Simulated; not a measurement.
# YRh (Pm-3m): displacement scan with seeded SCF runs from a Python script

Aim: a displacement scan with seeded SCF runs, for YRh (Pm-3m), run from a script.

Computed with an electronic-structure code, driven from Python. Level of theory: DFT r2SCAN+D3(BJ), plane waves, PAW.

### 1 The structure

Symmetry: Pm-3m, No. 221, cubic system. Conventional cell: a = 3.407 Å, b = 3.407 Å, c = 3.407 Å, α = 90.00°, β = 90.00°, γ = 90.00°. Y (site symmetry m-3m) is surrounded by 8 Rh at 2.95 Å. Rh (site symmetry m-3m) has 8 Y at 2.95 Å as nearest neighbours.

Input file yrh.xyz:

```xyz
2
Lattice="3.407 0.0 0.0 0.0 3.407 0.0 0.0 0.0 3.407" Properties=species:S:1:pos:R:3 pbc="T T T"
Y     1.70350000    1.70350000    1.70350000
Rh    0.00000000    0.00000000    0.00000000
```

### 2 The script

run_walk.py

```python
'''A displacement scan in YRh with warm starts.'''

import dft as az
import numpy as np

KGRID = (5, 5, 5)
XC = 'r2scan'
VDW = 'D3(BJ)'

xtal = az.Crystal.from_extxyz('yrh.xyz')

start = np.array(xtal.resolved().sites[1].position)
previous, rows = None, []
for step in range(6):
    target = start + step * 0.005 * np.eye(3)[2]
    calculation = xtal.move(1, to=target).calculation()
    calculation = calculation.pseudopotentials('paw')
    calculation = calculation.kpoints(*KGRID)
    calculation = calculation.occupations(az.OccupationsMethod.FERMI_DIRAC, width=100 * az.meV).functional(XC, dispersion=VDW)
    calculation = calculation.forces()
    session = calculation.session()
    if previous is not None:
        session.seed_next_step(previous)
    previous = session.plan(retain='wavefunctions').execute()
    data = previous.report
    shift = float(np.linalg.norm((target - start) @ np.array(data['lattice']['cell_ang'])))
    rows.append((step, shift, data['lagrangian_ev'], float(np.linalg.norm(data['forces_ev_ang'][1])), data['n_iterations'], data['n_symmetry_ops']))
rows = [(row[0], row[1], 1000 * (row[2] - rows[0][2]), *row[3:]) for row in rows]
for row in rows:
    print('; '.join(f'{name} = {round(v, 4) if isinstance(v, float) else v}' for name, v in zip(['step', 'moved A', 'dE meV', 'force on it eV/A', 'iterations', 'symmetry operations'], row)))
```

### 3 The calls as engine input

The package turns the script's settings into the engine's input (first run):

```yaml
crystal:
  lattice:
    - [3.407, 0.0, 0.0]
    - [0.0, 3.407, 0.0]
    - [0.0, 0.0, 3.407]
  atoms:
    - { symbol: "Y", position: [0.5, 0.5, 0.5] }
    - { symbol: Rh, position: [0.0, 0.0, 0.0] }
kpoints:
  mp_grid:
    grid: [5, 5, 5]
hamiltonian:
  xc: r2scan
  dispersion: d3bj
  pseudopotentials:
    kind: paw
scf:
  occupations:
    method: fermi_dirac
    width: 0.1
output:
  forces: true
```

### 4 The run

Started as:

```console
$ python run_walk.py
```

Standard output:

```text
DeckWarning: basis.ecutwfc = 500 eV, auto-derived from the records' recommended cutoffs: set by Y (their level for a meta-GGA)
DeckWarning: the engine holds no damping parameters fitted to this dispersion correction and functional, so the run takes those fitted to r2scan beside the three-body term, which d3bj leaves out (hamiltonian.dispersion, under Limitations)
step = 0; moved A = 0.0; dE meV = 0.0; force on it eV/A = 0.0; iterations = 8; symmetry operations = 48
step = 1; moved A = 0.017; dE meV = 0.5258; force on it eV/A = 0.0619; iterations = 7; symmetry operations = 8
step = 2; moved A = 0.0341; dE meV = 2.104; force on it eV/A = 0.1237; iterations = 7; symmetry operations = 8
step = 3; moved A = 0.0511; dE meV = 4.7375; force on it eV/A = 0.1858; iterations = 7; symmetry operations = 8
step = 4; moved A = 0.0681; dE meV = 8.4308; force on it eV/A = 0.2482; iterations = 7; symmetry operations = 8
step = 5; moved A = 0.0852; dE meV = 13.1899; force on it eV/A = 0.311; iterations = 7; symmetry operations = 8
```

(Warnings from the package without file and line.)

Run time: 20 s. Hardware: 1 thread of Arm Neoverse V2, shared host; peak memory 0.45 GiB.

### 5 What changed from run to run

The engine's inputs for some of the other runs:

Run 2, against run 1:

```diff
@@ -8 +8 @@
-    - { symbol: Rh, position: [0.0, 0.0, 0.0] }
+    - { symbol: Rh, position: [0.0, 0.0, 0.005] }
```

Run 3, against run 1:

```diff
@@ -8 +8 @@
-    - { symbol: Rh, position: [0.0, 0.0, 0.0] }
+    - { symbol: Rh, position: [0.0, 0.0, 0.01] }
```

Run 4, against run 1:

```diff
@@ -8 +8 @@
-    - { symbol: Rh, position: [0.0, 0.0, 0.0] }
+    - { symbol: Rh, position: [0.0, 0.0, 0.015] }
```

Lines on the test bed's own set-up are left out of the output.

### 6 The engine's runs

One row for each of the 6 runs:

| run | shift of atom 2 from run 1 (Å) | energy from run 1 (meV/atom) | SCF cycles | CPU time (s) |
| --- | --- | --- | --- | --- |
| 1 | 0.000 | 0.00 | 8 | 1.6 |
| 2 | 0.017 | 0.26 | 7 | 3.5 |
| 3 | 0.034 | 1.05 | 7 | 3.5 |
| 4 | 0.051 | 2.37 | 7 | 3.5 |
| 5 | 0.068 | 4.22 | 7 | 3.5 |
| 6 | 0.085 | 6.59 | 7 | 3.5 |

Energies are free energies F = E - TS of the smeared occupations. 

### 7 Results

| quantity | value |
| --- | --- |
| runs compared | 6 |
| range of energy | 6.59 meV/atom |
| lowest point, shift of atom 2 from run 1 (Å) | 0.000 |

The lowest point is at the first value of the scan; the highest lies 6.6 meV/atom above it. Caveats:
- The first step keeps the crystal's symmetry; the moved atom lowers it.
